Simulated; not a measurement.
# Excited configurations of Li

Aim: excitation energies and quantum defects of the outer electron of Li, by total-energy differences.

Method: non-relativistic Kohn-Sham, PBE, spin-polarised, spherical densities, point nucleus; open shells are filled with parallel spins first. Code: a radial shooting solver on a logarithmic mesh, Libxc functionals.

2 further runs of the same task are left out: 2 that didn't finish.

## 1. The system

* element: lithium (Z = 3)
* charge: 0
* electrons: 3
* configuration: [He] 2s1

The outer shells:

Li
```
[He] core
2s [↑ ]
```

## 2. Ground configuration: [He] 2s1

The run's settings:

```text
Z 3
configuration [He] 2s1
relativity non-relativistic
functional pbe,pbe
spin polarised
nucleus point
```

## 3. The ion: [He]

The run's settings:

```text
Z 3
configuration [He]
relativity non-relativistic
functional pbe,pbe
spin polarised
nucleus point
```

## 4. Outer electron in 2p: [He] 2p1

The run's settings:

```text
Z 3
configuration [He] 2p1
relativity non-relativistic
functional pbe,pbe
spin polarised
nucleus point
```

## 5. Outer electron in 3d: [He] 3d1

The run's settings:

```text
Z 3
configuration [He] 3d1
relativity non-relativistic
functional pbe,pbe
spin polarised
nucleus point
```

## 6. Outer electron in 4s: [He] 4s1

The run's settings:

```text
Z 3
configuration [He] 4s1
relativity non-relativistic
functional pbe,pbe
spin polarised
nucleus point
```

## 7. Outer electron in 4p: [He] 4p1

The run's settings:

```text
Z 3
configuration [He] 4p1
relativity non-relativistic
functional pbe,pbe
spin polarised
nucleus point
```

## 8. Outer electron in 5s: [He] 5s1

The run's settings:

```text
Z 3
configuration [He] 5s1
relativity non-relativistic
functional pbe,pbe
spin polarised
nucleus point
```

## 9. Outer electron in 5d: [He] 5d1

The run's settings:

```text
Z 3
configuration [He] 5d1
relativity non-relativistic
functional pbe,pbe
spin polarised
nucleus point
```

## 10. Outer electron in 7s: [He] 7s1

The run's settings:

```text
Z 3
configuration [He] 7s1
relativity non-relativistic
functional pbe,pbe
spin polarised
nucleus point
```

Before running it: what results should come out? Wanted: for each run, outer orbital; excitation; binding; n*; quantum defect; <r>.

As calculated:

```tsv
outer orbital	excitation (eV)	binding (eV)	n*	quantum defect	<r> (bohr)
2p	1.866	3.725	1.911	0.089	4.681
3d	3.961	1.629	2.890	0.110	10.06
4s	4.310	1.280	3.260	0.740	17.36
4p	4.489	1.101	3.515	0.485	19.42
5s	4.776	0.814	4.088	0.912	28.02
5d	4.910	0.680	4.473	0.527	30.95
```

What this shows: Binding is E(ion) − E, and n* = 1/√(2·binding) in atomic units. The Δ-SCF energy to the ion that was run is 5.590 eV (NIST's first ionisation energy, to the ion's ground state: 5.392 eV, measured). Mean quantum defects: p 0.29, d 0.32, s 0.83. Self-interaction in the functional shifts them, so they are the method's values and not measured ones.

**Sources of the measured values.**

NIST reports: ionisation energy of Li 5.39171 eV.

Timing: 9 timed runs behind this (1 unconverged or failed) lasted 0.04 to 0.62 s of wall time each (median 0.1 s), on one thread (processor not recorded).
